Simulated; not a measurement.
# Be3RhN2: a trial structure relaxed

Aim: relax a trial structure of Be3RhN2 and see where it ends.

Computed with an electronic-structure code (DFT PBE, scalar-relativistic, plane waves, PAW, unless a step's input says otherwise).

1 further run of the same task is left out (it didn't finish).

### Step 1. The structure to begin with

Symmetry: P6/mmm, No. 191, hexagonal system. The conventional cell has a = 4.554 Å, b = 4.554 Å, c = 2.748 Å, α = 90.00°, β = 90.00°, γ = 120.00°. Around Be (site symmetry mmm) lie 4 N at 1.90 Å. Around Rh (site symmetry 6/mmm) lie 6 N at 2.63 Å and 12 Be at 2.66 Å and 2 Rh at 2.75 Å. N (site symmetry -6m2) is surrounded by 6 Be at 1.90 Å and 3 Rh at 2.63 Å.

As a file:

```cif
data_structure
_symmetry_space_group_name_H-M 'P 1'
_symmetry_Int_Tables_number 1
_cell_length_a 4.5536
_cell_length_b 4.5536
_cell_length_c 2.7481
_cell_angle_alpha 90.000
_cell_angle_beta 90.000
_cell_angle_gamma 120.000
_cell_volume 49.35
loop_
_atom_site_label
_atom_site_type_symbol
_atom_site_fract_x
_atom_site_fract_y
_atom_site_fract_z
_atom_site_occupancy
Be1 Be 0.50000 0.50000 0.50000 1
Be2 Be 0.50000 0.00000 0.50000 1
Be3 Be 0.00000 0.50000 0.50000 1
Rh1 Rh 0.00000 0.00000 0.00000 1
N1 N 0.66667 0.33333 0.00000 1
N2 N 0.33333 0.66667 0.00000 1
```

A structure generator made this guess: species swapped into a database cell of LuCo3B2 (P6/mmm, No. 191), with Rh on the Lu sites, Be on the Co sites and N on the B sites. The dimensions are guesses.

### Step 2. A first look at the guess

Input file input.yaml:

```yaml
crystal:
  lattice:
    - [4.55364949, 0.0, 0.0]
    - [-2.27682474, 3.94357613, 0.0]
    - [0.0, 0.0, 2.74807233]
  atoms:
    - { symbol: Be, position: [0.5, 0.5, 0.5] }
    - { symbol: Be, position: [0.5, 0.0, 0.5] }
    - { symbol: Be, position: [0.0, 0.5, 0.5] }
    - { symbol: Rh, position: [0.0, 0.0, 0.0], spin: 1.0 }
    - { symbol: "N", position: [0.66666667, 0.33333333, 0.0] }
    - { symbol: "N", position: [0.33333333, 0.66666667, 0.0] }
basis:
  ecutwfc: 420
kpoints:
  mp_grid: { grid: [6, 6, 6] }
hamiltonian:
  xc: pbe
scf:
  occupations: { method: gaussian, width: 0.1 }
  lower_state_search: "off"
output:
  forces: true
  stress: true
  eigenvalues: true
  populations: true
magnetization:
  spin_polarized: true
```

On the command line:

```sh
dft run input.yaml --threads 1 --pin off --max-ram 2560MiB --backend cpu --events-out ev --progress --plain --runs-dir out
```

The program printed (excerpt; [...] marks lines left out):

```text
[...]
SCF converged after 18 iterations
Magnetization: 0.5256 μB (16.7628 up, 16.2372 down)
Absolute magnetization: 0.5823 μB (∫|ρ↑−ρ↓|, with the PAW one-centre terms)
Spin contamination: 0.0023 ħ² per cell (⟨S²⟩ above its minimum at these occupations)
Per-site moments (μB) at R_I (Å): [(-0.0009826638480680539, 0.7843958773718327), (-0.0009826638480683473, 0.7843958773718326), (-0.0009826638480681783, 0.7843958773718327), (0.3464159906047471, 1.0844834368871321), (0.08080947477462855, 0.7843958773718326), (0.08080947477462848, [...]
Free energy (F): -7449.384375 eV
[...]
E sigma→0 (E₀):  -7449.377225 eV
Entropy (-TS):   -0.014300 eV (-2.383 meV/atom)
Fermi energy:    13.030215 eV
[...]
--- Forces (eV/Å), atoms counted from 1 ---
  atom   1  Be    -0.00000000    -0.00000000     0.00000000
  atom   2  Be    -0.00000000     0.00000000     0.00000000
  atom   3  Be     0.00000000     0.00000000     0.00000000
  atom   4  Rh     0.00000000     0.00000000     0.00000000
  atom   5  N      0.00000000    -0.00000000     0.00000000
  atom   6  N     -0.00000000     0.00000000     0.00000000
[...]
--- Stress (GPa, compression-positive) ---
       -1.275518       0.000000       0.000000
        0.000000      -1.275518       0.000000
        0.000000       0.000000     -27.675992
  P = ⅓ Tr σ = -10.0757 GPa (-100.757 kbar)
--- Band table (eV; the first three rows and the last of 56) ---
  k-point 0 ↑: bands = ["-65.2604", "-33.1854", "-33.1854", "-33.0814", "-4.3186", "-2.0617", "5.8559", "5.8559", "8.1454", "8.1454", "8.4018", "9.3460", "11.6556", "12.0484", "12.0484", "12.3455", "12.7368", "12.7368", "16.3934", "16.3934", "18.4370", "20.4641", "22.5195"]
[...]
--- Löwdin populations: 6 sites ---
  site symbol       q [e]    m [muB]
     0     Be      0.5807    -0.0040
     1     Be      0.5807    -0.0040
     2     Be      0.5807    -0.0040
     3     Rh     17.1659     0.3412
     4      N      6.4939     0.1047
     5      N      6.4939     0.1047
  spilling = 0.033461 (of n_electrons = 33.000000)
```

It took 6.2 s on 1 thread of AMD EPYC 7B13 (Zen 3), shared host; peak memory 0.41 GiB.

By site:

```
atom  moment in the atom's sphere (μB)  Löwdin electrons
 Be1                              0.00              0.58
 Be2                              0.00              0.58
 Be3                              0.00              0.58
 Rh4                              0.35             17.17
  N5                              0.08              6.49
  N6                              0.08              6.49
```

The Löwdin counts miss 1.10 of the 33 electrons, which the atomic orbitals do not span, so they are no charges.

The probe gives pressure -10.1 GPa, largest force 0.00 eV/Å, gap on this mesh none (metal). A guess like this is first relaxed loosely on the coarse mesh.

### Step 3. Coarse relaxation

Changes to input.yaml since step 2:

```diff
@@ -28 +28,6 @@
   spin_polarized: true
+relax:
+  adjacent_minimum: "off"
+  f_tol: 0.04
+  max_steps: 70
+  cell: { stress_tol: 0.4 }
```

On the command line:

```sh
dft run input.yaml --threads 1 --pin off --max-ram 2560MiB --backend cpu --events-out ev --progress --plain --runs-dir out
```

The program printed:

```text
Warning: RAYON_NUM_THREADS=1 ignored (pool sized by the plan → 1); use --threads N
Engine: dft, x86_64-unknown-linux-gnu
Pseudopotentials: kind: paw
Pseudopotential: Be, paw, valence charge 2, recommended cutoff 420 eV (normal), Be.paw
Pseudopotential: Rh, paw, valence charge 17, recommended cutoff 420 eV (normal), Rh.paw
Pseudopotential: N, paw, valence charge 5, recommended cutoff 420 eV (normal), N.paw
Functional definition: PBE
  parameter kappa = 0.804
  parameter beta = 0.06672455060314922
  exchange = pbe_x(kappa = kappa, mu = beta*pi^2/3)
  correlation = pbe_c(beta = beta)
Crystal: 6 atoms, lattice volume = 49.349 Å³
Basis set: ecut = 420 eV, 951 PW (Γ), exchange–correlation on 64×64×40 points (8 copies of the dense FFT grid, shifted against one another)
Bands: 23, of which v1, the nominal top of the filled ones, is band 17 counted from 1 (16 counted from 0)
Symmetry: 24 space group operations
Space group: P6/mmm (ITA 191), of the structure as read, at distance tolerance 3.7e-5 Å
Magnetic group: BNS 191.233 (UNI 1463), of the structure as read, at distance tolerance 3.7e-5 Å
k-points: 28 of 216
Non-local potential: Be, projectors of the file, l = 0: 2, l = 1: 2, l = 2: 1
Non-local potential: Rh, projectors of the file, l = 0: 3, l = 1: 2, l = 2: 2, l = 3: 1
Non-local potential: N, projectors of the file, l = 0: 2, l = 1: 2, l = 2: 1
PAW form: soft (Blöchl's): semilocal exchange-correlation on the pseudo side does not see the compensation charge
PAW one-centre angular grid: Be, 110 points (default); XC on 64 Gauss nodes
PAW one-centre angular grid: Rh, 590 points (default); XC on 64 Gauss nodes
PAW one-centre angular grid: N, 110 points (default); XC on 64 Gauss nodes
Initial density: superposition of atomic densities (chi_scale 0.1, normalization cell, long waves kept (reshape's long-wave potential 0.12 eV rms))
Starting moments: Σ|m| = 1 μB on 1 of 6 sites
Initial wavefunctions: pseudopotential atomic-orbital guess
Functional: x = pbe(κ = 0.804, μ = 0.2195149727645171), c = pbe(β = 0.06672455060314922)
SCF iter   1: F=—  HF=-7449.570861 eV  |F-HF|=—  |Δ(HF+E_count)|=         —  Δρ=4.04e-2 (↑4.04e-2 ↓3.10e-2)  dr2=1.43e0  dr2_m=1.97e-1  M=0.727 μB ∫|m|=0.799 μB  β_m=0.30  ethr=3.10e-3  ⟨swp⟩=5.2  Hψ=6074  notcnv=0  defer=3
preconditioner: auto → none  [metal: Δε(μ)=0.011 eV  Ē_g=10.745 eV  σ=0.100 eV  W_gap=0.06  n_scr=8 (ndim 8)  ℏωp=26.4 eV  f_vac=0.000  D(μ)=2.46/eV (n_scr^D=26)  sad-step TF]
SCF iter   2: F=—  HF=-7449.416229 eV  |F-HF|=—  |Δ(HF+E_count)|=   1.55e-1  Δρ=2.42e-2 (↑2.35e-2 ↓2.42e-2)  dr2=3.44e-1  dr2_m=1.14e-1  M=0.682 μB ∫|m|=0.752 μB  β_m=0.30  ethr=3.10e-3  ⟨swp⟩=2.0  Hψ=1899  notcnv=0  defer=37
SCF iter   3: F=—  HF=-7449.383142 eV  |F-HF|=—  |Δ(HF+E_count)|=   3.31e-2  Δρ=1.81e-2 (↑1.81e-2 ↓1.29e-2)  dr2=1.68e-1  dr2_m=6.47e-2  M=0.676 μB ∫|m|=0.748 μB  β_m=0.30  ethr=1.04e-3  ⟨swp⟩=2.9  Hψ=2036  notcnv=0  defer=77
SCF iter   4: F=—  HF=-7449.370777 eV  |F-HF|=—  |Δ(HF+E_count)|=   1.24e-2  Δρ=1.19e-2 (↑8.79e-3 ↓1.19e-2)  dr2=1.65e-2  dr2_m=4.21e-2  M=0.630 μB ∫|m|=0.702 μB  β_m=0.30  ethr=5.08e-4  ⟨swp⟩=2.2  Hψ=1574  notcnv=0  defer=78
SCF iter   5: F=—  HF=-7449.375139 eV  |F-HF|=—  |Δ(HF+E_count)|=   4.36e-3  Δρ=7.44e-3 (↑7.44e-3 ↓7.32e-3)  dr2=7.37e-4  dr2_m=2.42e-2  M=0.628 μB ∫|m|=0.701 μB  β_m=0.30  ethr=5.01e-5  ⟨swp⟩=1.7  Hψ=2181  notcnv=0  defer=78
SCF iter   6: F=—  HF=-7449.378717 eV  |F-HF|=—  |Δ(HF+E_count)|=   3.58e-3  Δρ=5.99e-3 (↑5.44e-3 ↓5.99e-3)  dr2=4.14e-4  dr2_m=1.47e-2  M=0.617 μB ∫|m|=0.691 μB  β_m=0.30  ethr=2.23e-6  ⟨swp⟩=2.3  Hψ=2098  notcnv=0  defer=78
SCF iter   7: F=—  HF=-7449.380762 eV  |F-HF|=—  |Δ(HF+E_count)|=   2.04e-3  Δρ=4.42e-3 (↑4.42e-3 ↓4.42e-3)  dr2=1.52e-5  dr2_m=8.83e-3  M=0.611 μB ∫|m|=0.686 μB  β_m=0.30  ethr=1.25e-6  ⟨swp⟩=1.6  Hψ=1523  notcnv=0  defer=78
SCF iter   8: F=—  HF=-7449.382005 eV  |F-HF|=—  |Δ(HF+E_count)|=   1.24e-3  Δρ=3.48e-3 (↑3.48e-3 ↓3.44e-3)  dr2=1.86e-6  dr2_m=5.42e-3  M=0.605 μB ∫|m|=0.680 μB  β_m=0.30  ethr=4.61e-8  ⟨swp⟩=2.2  Hψ=2149  notcnv=0  defer=78
Mixer restart at iter 8: flushing history
spin-set hold released at iteration 8 (site moments contracting): the magnetisation degrees of freedom join the quasi-Newton model from the next iteration; the mixer history was flushed
SCF iter   9: F=—  HF=-7449.382783 eV  |F-HF|=—  |Δ(HF+E_count)|=   7.78e-4  Δρ=2.80e-3 (↑2.71e-3 ↓2.80e-3)  dr2=1.78e-5  dr2_m=3.43e-3  M=0.599 μB ∫|m|=0.673 μB  β_m=0.57  ethr=5.64e-9  ⟨swp⟩=3.0  Hψ=2364  notcnv=0  defer=78
SCF iter  10: F=—  HF=-7449.384723 eV  |F-HF|=—  |Δ(HF+E_count)|=   1.94e-3  Δρ=1.50e-3 (↑1.50e-3 ↓8.28e-4)  dr2=4.34e-3  dr2_m=6.47e-5  M=0.581 μB ∫|m|=0.655 μB  β_m=0.42  ethr=5.64e-9  ⟨swp⟩=3.5  Hψ=3164  notcnv=0  defer=78
SCF iter  11: F=—  HF=-7449.384223 eV  |F-HF|=—  |Δ(HF+E_count)|=   5.00e-4  Δρ=5.95e-4 (↑4.22e-4 ↓5.95e-4)  dr2=6.77e-5  dr2_m=1.11e-4  M=0.570 μB ∫|m|=0.644 μB  β_m=0.71  ethr=5.64e-9  ⟨swp⟩=3.6  Hψ=2898  notcnv=0  defer=78
SCF iter  12: F=—  HF=-7449.384297 eV  |F-HF|=—  |Δ(HF+E_count)|=   7.42e-5  Δρ=4.33e-4 (↑3.20e-4 ↓4.33e-4)  dr2=4.86e-5  dr2_m=5.91e-5  M=0.562 μB ∫|m|=0.634 μB  β_m=0.86  ethr=5.64e-9  ⟨swp⟩=2.6  Hψ=2249  notcnv=0  defer=78
SCF iter  13: F=—  HF=-7449.384355 eV  |F-HF|=—  |Δ(HF+E_count)|=   5.80e-5  Δρ=2.04e-4 (↑1.64e-4 ↓2.04e-4)  dr2=4.80e-6  dr2_m=1.49e-5  M=0.543 μB ∫|m|=0.612 μB  β_m=0.93  ethr=5.64e-9  ⟨swp⟩=3.1  Hψ=2625  notcnv=0  defer=78
SCF iter  14: F=—  HF=-7449.384382 eV  |F-HF|=—  |Δ(HF+E_count)|=   2.72e-5  Δρ=1.59e-4 (↑1.59e-4 ↓9.46e-5)  dr2=2.71e-5  dr2_m=1.13e-6  M=0.526 μB ∫|m|=0.591 μB  β_m=0.71  ethr=5.64e-9  ⟨swp⟩=2.5  Hψ=2451  notcnv=0  defer=78
SCF iter  15: F=—  HF=-7449.384374 eV  |F-HF|=—  |Δ(HF+E_count)|=   7.68e-6  Δρ=3.75e-5 (↑3.75e-5 ↓3.52e-5)  dr2=7.84e-7  dr2_m=4.08e-7  M=0.522 μB ∫|m|=0.588 μB  β_m=0.67  ethr=5.64e-9  ⟨swp⟩=2.5  Hψ=2272  notcnv=0  defer=78
iter 16 did not close the SCF: its close was put off for a magnetic moment that had not settled (scf_convergence_deferred on its scf_iter line)
SCF iter  16: F=-7449.384375 eV  HF=-7449.384375 eV  |F-HF|=2.75e-8  |Δ(HF+E_count)|=   4.93e-7  Δρ=1.03e-5 (↑1.03e-5 ↓9.18e-6)  dr2=4.74e-9  dr2_m=4.18e-8  M=0.524 μB ∫|m|=0.590 μB  β_m=0.79  ethr=3.03e-10  ⟨swp⟩=7.2  Hψ=5989  notcnv=0
iter 17 did not close the SCF: its close was put off for a magnetic moment that had not settled (scf_convergence_deferred on its scf_iter line)
SCF iter  17: F=-7449.384375 eV  HF=-7449.384375 eV  |F-HF|=4.17e-10  |Δ(HF+E_count)|=   1.10e-7  Δρ=1.75e-6 (↑1.75e-6 ↓1.39e-6)  dr2=4.15e-10  dr2_m=8.72e-10  M=0.525 μB ∫|m|=0.591 μB  β_m=0.79  ethr=1.44e-11  ⟨swp⟩=1.5  Hψ=4204  notcnv=0
SCF iter  18: F=-7449.384375 eV  HF=-7449.384375 eV  |F-HF|=1.27e-11  |Δ(HF+E_count)|=   1.63e-9  Δρ=2.24e-7 (↑2.24e-7 ↓2.03e-7)  dr2=1.35e-11  dr2_m=1.91e-11  M=0.526 μB ∫|m|=0.591 μB  ethr=1.26e-12  ⟨swp⟩=1.0  Hψ=3717  notcnv=0
SCF 1 converged in 18 iterations: F = -7449.384375 eV  dr2 = 1.35e-11
relax step   1: F+E_penalty+E_count = -7449.38437500 eV  Δ(F+E_penalty+E_count) = +0.000e0 eV  max|allowed force component| = 5.860e-16 eV/Å  Δτ_max = 0.0000 Å  P = -10.076 GPa  Ω = 49.349 Å³  (18 SCF iters, dr2 threshold 1.00e-7 eV, accepted)
[... 21 lines left out ...]
relax step   2: F+E_penalty+E_count = -7449.54893995 eV  Δ(F+E_penalty+E_count) = -1.646e-1 eV  max|allowed force component| = 4.749e-16 eV/Å  Δτ_max = 0.0000 Å  P = -3.270 GPa  Ω = 48.315 Å³  energy of the carried Pulay correction = +2.308e-3 eV  (11 SCF iters, dr2 threshold 6.00e-7 eV, accepted)
[... 16 lines left out ...]
relax step   3: F+E_penalty+E_count = -7449.57322509 eV  Δ(F+E_penalty+E_count) = -2.429e-2 eV  max|allowed force component| = 2.159e-16 eV/Å  Δτ_max = 0.0000 Å  P = -1.418 GPa  Ω = 47.668 Å³  energy of the carried Pulay correction = +3.973e-3 eV  (10 SCF iters, dr2 threshold 6.00e-7 eV, accepted)
[... 18 lines left out ...]
relax step   4: F+E_penalty+E_count = -7449.57731764 eV  Δ(F+E_penalty+E_count) = -4.093e-3 eV  max|allowed force component| = 2.961e-16 eV/Å  Δτ_max = 0.0000 Å  P = +0.075 GPa  Ω = 47.235 Å³  energy of the carried Pulay correction = +5.088e-3 eV  (10 SCF iters, dr2 threshold 6.00e-7 eV, accepted)
[... 11 lines left out ...]
relax step   5: F+E_penalty+E_count = -7449.57339740 eV  Δ(F+E_penalty+E_count) = +3.920e-3 eV  max|allowed force component| = 1.480e-16 eV/Å  Δτ_max = 0.0000 Å  P = -0.032 GPa  Ω = 47.235 Å³  stress off target by 3.55e-1 GPa  SCF on the basis re-selected at this cell (its energy is not comparable with the rows above)  (6 SCF iters)
basis re-selected at this cell: Δ(F+E_penalty+E_count) = +3.920e-3 eV, ΔP = -0.107 GPa vs the last step (what re-selecting the basis moved, of the pressure what is left beyond the Pulay correction that the steps carried, after the strain that the cell walked since its last selection, with what the two solves' SCF thresholds leave and, on support functions, any second-order correction that the steps lacked; it is no measure of the basis error at this ecutwfc). The dense FFT grid was sized anew with the basis: this SCF ran on 32×32×18 points, the steps before it on 32×32×20, so part of this shift can come from that change (see relax.cell in the input reference). This SCF's stress stands 3.55e-1 GPa from its target on what of the cell is left free (relax.cell.stress_tol is 4.00e-1 GPa) and its largest allowed force component is 1.48e-16 eV/Å (relax.f_tol is 4.00e-2 eV/Å): within both
SCF converged after 6 iterations
Magnetization: 0.4799 μB (16.7400 up, 16.2600 down)
Absolute magnetization: 0.5266 μB (∫|ρ↑−ρ↓|, with the PAW one-centre terms)
Spin contamination: 0.0077 ħ² per cell (⟨S²⟩ above its minimum at these occupations)
Per-site moments (μB) at R_I (Å): [(-0.00042298008341271146, 0.7671253671989031), (-0.00042298008341275147, 0.7671253671989033), (-0.00042298008341274746, 0.7671253671989031), (0.32691424735717267, 1.0842242753189275), (0.06648115991582826, 0.7671253671989031), (0.06648115991582824, 0.7671253671989031)]
Free energy (F): -7449.573397 eV
Harris-Foulkes:  -7449.573397 eV  (|F-HF|=4.33e-10)
Internal energy: -7449.556425 eV  (E = F + TS)
E sigma→0 (E₀):  -7449.564911 eV
Entropy (-TS):   -0.016973 eV (-2.829 meV/atom)
Fermi energy:    13.608550 eV
--- Per-component energies (eV) ---
  E_band       = -126.859027
  E_kinetic    = 901.701978
  E_local      = -2590.069277  (includes V_loc(G=0)·N_el)
  E_nonlocal   = 462.258063
  E_hartree    = 954.966233
  E_xc         = -402.290905
  E_vxc        = -495.094817  (∫ρ·V_xc dr)
  E_paw        = -4021.147523  (= ΣΔE_a)
  E_vpaw       = -315.588825  (= ΣTr[D̂ρ^β])
  E_aug_tail   = 0.001138  (compensation charges beyond the density's cutoff)
  E_ewald      = -2754.976131
  E_smearing   = -0.016973  (= −TS)
  E_closure    = 0.000000  (closes the sum)
  Σ components = -7449.573397   (vs F -7449.573397, Δ=0.00e0)
--- Forces (eV/Å), atoms counted from 1 ---
  atom   1  Be     0.00000000    -0.00000000    -0.00000000
  atom   2  Be     0.00000000     0.00000000     0.00000000
  atom   3  Be    -0.00000000     0.00000000     0.00000000
  atom   4  Rh     0.00000000     0.00000000    -0.00000000
  atom   5  N     -0.00000000    -0.00000000    -0.00000000
  atom   6  N      0.00000000     0.00000000     0.00000000
  max |Σ_I F_I| component: 2.69e-30 eV/Å
--- Stress (GPa, compression-positive) ---
        0.129292       0.000000       0.000000
        0.000000       0.129292       0.000000
        0.000000       0.000000      -0.354992
  P = ⅓ Tr σ = -0.0321 GPa (-0.321 kbar)
--- Band table (eV; the first three rows and the last of 56) ---
  k-point 0 ↑: bands = ["-64.5962", "-32.5312", "-32.5312", "-32.3422", "-3.9510", "-1.7569", "6.2269", "6.2269", "8.4556", "8.4556", "8.8219", "10.5070", "12.7043", "12.8974", "12.9572", "12.9572", "13.2977", "13.2977", "17.0730", "17.0730", "20.4674", "22.4380", "24.0754"]
  k-point 1 ↑: bands = ["-64.5836", "-32.5179", "-32.5179", "-32.4664", "-3.6429", "-1.3535", "6.3948", "6.3948", "8.2963", "8.6813", "8.6813", "10.4195", "10.5538", "12.2056", "12.2056", "13.3219", "13.3297", "13.3297", "17.9228", "17.9228", "21.8212", "21.8212", "22.8321"]
  k-point 2 ↑: bands = ["-64.5583", "-32.7101", "-32.4914", "-32.4914", "-2.8902", "-0.2864", "5.8915", "6.7618", "6.7618", "7.3420", "8.9772", "8.9772", "11.5193", "11.5193", "12.5663", "13.4008", "13.4008", "14.4785", "18.7358", "18.7358", "19.4545", "19.4545", "22.6625"]
  k-point 27 ↓: bands = ["-64.2885", "-32.7077", "-32.1401", "-32.1401", "-1.0279", "-1.0279", "5.0795", "5.0795", "6.7065", "9.8269", "9.8269", "10.0314", "10.0314", "11.5461", "12.5764", "12.5764", "12.9425", "14.1991", "18.8026", "18.8026", "21.1357", "23.2378", "23.6652"]
--- Relaxed structure (4 steps of the walk, 4 accepted, 1 SCFs on fresh bases) ---
  F+E_penalty+E_count = -7449.57339740 eV   max|allowed force component| = 1.480e-16 eV/Å   (the final SCF, on the basis selected at the relaxed cell)
  cell:  # Å, volume = 47.2347 Å³
    - [4.552561288853161, -2.8860615285765862e-9, 0.0]
    - [-2.276280641927178, 3.942633729875494, 0.0]
    - [0.0, 0.0, 2.6315964274922496]
  atoms:
    - { symbol: Be, position: [0.5, 0.5, 0.5000000000000001] }
    - { symbol: Be, position: [0.5, 0.0, 0.5000000000000001] }
    - { symbol: Be, position: [-2.7755575615628914e-17, 0.5, 0.5000000000000001] }
    - { symbol: Rh, position: [2.558530373874261e-34, 2.2915727474369304e-34, 0.0] }
    - { symbol: N, position: [0.6666666666666667, 0.3333333333333333, 0.0] }
    - { symbol: N, position: [0.3333333333333333, 0.6666666666666666, 0.0] }
--- Löwdin populations: 6 sites ---
  site symbol       q [e]    m [muB]
     0     Be      0.5615    -0.0032
     1     Be      0.5615    -0.0032
     2     Be      0.5615    -0.0032
     3     Rh     17.1806     0.3245
     4      N      6.5318     0.0881
     5      N      6.5318     0.0881
  spilling = 0.032460 (of n_electrons = 33.000000)
```

It took 20 s on 1 thread of AMD EPYC 7B13 (Zen 3), shared host; peak memory 0.43 GiB.

Relaxation path:

| step | E - E(step 1) (eV/cell) | largest force component (eV/Å) | pressure (GPa) | volume (Å³) |
| --- | --- | --- | --- | --- |
| 1 | 0.0000 | 0.0000 | -10.08 | 49.35 |
| 2 | -0.1646 | 0.0000 | -3.27 | 48.31 |
| 3 | -0.1889 | 0.0000 | -1.42 | 47.67 |
| 4 | -0.1929 | 0.0000 | 0.08 | 47.23 |
| 5 | -0.1890 | 0.0000 | -0.03 | 47.23 |

Step 1 is the start. Step 5 repeats the geometry before it on a plane-wave basis chosen anew for that cell, so its energy need not be comparable with the rows above.

|  | before | after | change |
| --- | --- | --- | --- |
| a (Å) | 4.554 | 4.553 | 0.0 % |
| b (Å) | 4.554 | 4.553 | 0.0 % |
| c (Å) | 2.748 | 2.632 | -4.2 % |
| volume (Å³/atom) | 8.22 | 7.87 | -4.3 % |
| shortest distance (Å) | 1.902 | 1.860 | -2.2 % |
| space group (0.01 Å) | P6/mmm | P6/mmm | same |

The run keeps the 24 symmetry operations of the start, so it could not have lowered the symmetry.

By site:

```
atom  moment in the atom's sphere (μB)  Löwdin electrons
 Be1                              0.00              0.56
 Be2                              0.00              0.56
 Be3                              0.00              0.56
 Rh4                              0.33             17.18
  N5                              0.07              6.53
  N6                              0.07              6.53
```

The Löwdin counts miss 1.07 of the 33 electrons, which the atomic orbitals do not span, so they are no charges.

[end of part 1 of 2]
